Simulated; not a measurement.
## Molecular dynamics of W$_{6}$C$_{6}$Cl

Input file:

```yaml
accuracy: low
crystal:
  lattice:
    - [5.8014, 0.0, 0.0]
    - [0.0, 5.66918, 0.0]
    - [0.0, 0.0, 19.69888]
  atoms:
    - { symbol: W, position: [0.0, 0.0, 0.0507643] }
    - { symbol: C, position: [0.5, 0.25, 0.1357803] }
    - { symbol: W, position: [0.25, 0.0, 0.1782883] }
    - { symbol: C, position: [0.25, 0.25, 0.2633043] }
    - { symbol: W, position: [0.5, 0.0, 0.3058123] }
    - { symbol: C, position: [0.5, 0.25, 0.3908283] }
    - { symbol: W, position: [0.0, 0.5, 0.0507643] }
    - { symbol: C, position: [0.5, 0.75, 0.1357803] }
    - { symbol: W, position: [0.25, 0.5, 0.1782883] }
    - { symbol: C, position: [0.25, 0.75, 0.2633043] }
    - { symbol: W, position: [0.5, 0.5, 0.3058123] }
    - { symbol: C, position: [0.5, 0.75, 0.3908283] }
    - { symbol: W, position: [0.5, 0.0, 0.0507643] }
    - { symbol: C, position: [1.0, 0.25, 0.1357803] }
    - { symbol: W, position: [0.75, 0.0, 0.1782883] }
    - { symbol: C, position: [0.75, 0.25, 0.2633043] }
    - { symbol: W, position: [1.0, 0.0, 0.3058123] }
    - { symbol: C, position: [1.0, 0.25, 0.3908283] }
    - { symbol: W, position: [0.5, 0.5, 0.0507643] }
    - { symbol: C, position: [1.0, 0.75, 0.1357803] }
    - { symbol: W, position: [0.75, 0.5, 0.1782883] }
    - { symbol: C, position: [0.75, 0.75, 0.2633043] }
    - { symbol: W, position: [1.0, 0.5, 0.3058123] }
    - { symbol: C, position: [1.0, 0.75, 0.3908283] }
    - { symbol: Cl, position: [0.496113, -0.0219276, 0.6360707] }
    - { symbol: Cl, position: [0.473227, 0.3300789, 0.6386089] }
basis:
  ecutwfc: 500.0
kpoints:
  mp_grid: { grid: [2, 2, 1] }
hamiltonian:
  xc: r2scan
  pseudopotentials: { kind: paw, paw: { folder: soft_1 } }
scf:
  occupations: { method: fermi_dirac, width: 0.15 }
  lower_state_search: "off"
md:
  timestep: 1
  n_steps: 150
  ensemble: nve
  initial_velocities: zero
  seed: 868397
  initial_site_velocities:
    - { site: 24, velocity: [0.0, 0.0, -0.05217] }
    - { site: 25, velocity: [0.0, 0.0, -0.05217] }
  constraints: [{ sites: [0, 6, 12, 18] }]
```

Launched with:

```bash
$ dft run input.yaml --threads 4 --pin off --max-ram 10240MiB --backend cpu --events-out ev --progress --plain --runs-dir out
```

It starts from an unrelaxed structure (largest force component 2.64 eV/Å).

Output, in part (step lines):

```
md step     0: t =     0.00 fs  T =  3516.5 K  F+E_penalty+E_count = -129937.71841100 eV  E_kin = 9.999922 eV  conserved = -129927.71848891 eV  (14 SCF iters)
md step     1: t =     1.00 fs  T =  3520.8 K  F+E_penalty+E_count = -129937.73064961 eV  E_kin = 10.012160 eV  conserved = -129927.71848936 eV  (8 SCF iters)
md step     2: t =     2.00 fs  T =  3533.2 K  F+E_penalty+E_count = -129937.76578082 eV  E_kin = 10.047292 eV  conserved = -129927.71848927 eV  (8 SCF iters)
md step     3: t =     3.00 fs  T =  3553.5 K  F+E_penalty+E_count = -129937.82377787 eV  E_kin = 10.105284 eV  conserved = -129927.71849409 eV  (9 SCF iters)
md step     4: t =     4.00 fs  T =  3581.9 K  F+E_penalty+E_count = -129937.90454195 eV  E_kin = 10.186029 eV  conserved = -129927.71851279 eV  (9 SCF iters)
md step     5: t =     5.00 fs  T =  3618.2 K  F+E_penalty+E_count = -129938.00779608 eV  E_kin = 10.289241 eV  conserved = -129927.71855530 eV  (4 SCF iters)
md step     6: t =     6.00 fs  T =  3662.2 K  F+E_penalty+E_count = -129938.13290824 eV  E_kin = 10.414267 eV  conserved = -129927.71864132 eV  (4 SCF iters)
md step     7: t =     7.00 fs  T =  3713.4 K  F+E_penalty+E_count = -129938.27864778 eV  E_kin = 10.559856 eV  conserved = -129927.71879174 eV  (4 SCF iters)
[... lines left out ...]
```

The steps, from the saved trajectory:

```tsv
time (fs)	T (K)	potential energy less start (eV)	conserved less start (meV/atom)
0	3516	0.000	0.00
5	3618	-0.289	0.00
10	3901	-1.095	-0.05
15	4217	-1.996	-0.17
20	4204	-1.961	-0.24
25	3779	-0.746	-0.01
30	3657	-0.399	0.06
35	4049	-1.519	-0.20
40	4207	-1.970	-0.20
45	4015	-1.418	-0.05
50	3871	-1.008	-0.01
55	3917	-1.138	0.00
60	4155	-1.816	0.01
65	4618	-3.139	-0.29
70	4432	-2.629	-0.97
75	3462	0.157	0.04
80	3190	0.896	-1.22
85	1789	4.934	0.80
90	2763	2.085	-2.20
95	2362	3.277	-0.24
100	3412	0.291	-0.23
105	4026	-1.453	-0.12
110	4784	-3.612	-0.33
115	4988	-4.192	-0.25
120	4795	-3.644	-0.32
125	3876	-1.050	-1.01
130	3309	0.588	-0.11
135	4033	-1.482	-0.49
140	3559	-0.127	-0.20
145	3114	1.145	-0.02
150	3304	0.606	0.04
```

All steps were run. The conserved energy stayed within 2.2 meV per atom of its start (net change 0.043 meV per atom), so there is no drift, though single steps change it by up to 36 meV in the whole system, a sign of fast motions only just resolved. A run of 0.15 ps of so small a system gives no equilibrium averages. Limits of this set-up: coarse k mesh, slab without dipole correction, no dispersion correction for a molecule that may bind weakly, low accuracy level.

Mean squared displacements from the first frame to the last: W 0.08 Å², C 0.61 Å², Cl 10.51 Å².

Last frame:

```xyz
26
Lattice="5.8014 0.0000 0.0000 0.0000 5.6692 0.0000 0.0000 0.0000 19.6989" Properties=species:S:1:pos:R:3
W 0.000 0.000 1.000
C 2.901 1.434 2.477
W 1.408 0.004 3.397
C 1.340 1.392 5.162
W 2.947 0.047 5.534
C 3.728 0.547 8.806
W 0.000 2.835 1.000
C 2.888 4.245 2.506
W 1.382 2.848 3.334
C 1.340 4.213 4.842
W 2.871 2.719 5.256
C 3.739 4.109 6.681
W 2.901 0.000 1.000
C 5.818 1.411 2.510
W 4.388 0.004 3.375
C 4.525 1.415 4.682
W 5.835 0.053 5.921
C 4.355 1.147 7.503
W 2.901 2.835 1.000
C 5.811 4.290 2.507
W 4.410 2.826 3.334
C 4.513 4.221 4.867
W 5.789 2.794 5.965
C 5.954 4.127 7.841
Cl 3.202 0.129 10.258
Cl 2.124 2.276 8.690
```

The run took 34 min on 4 threads of Arm Neoverse V2 (shared host), peak memory 3 GiB.
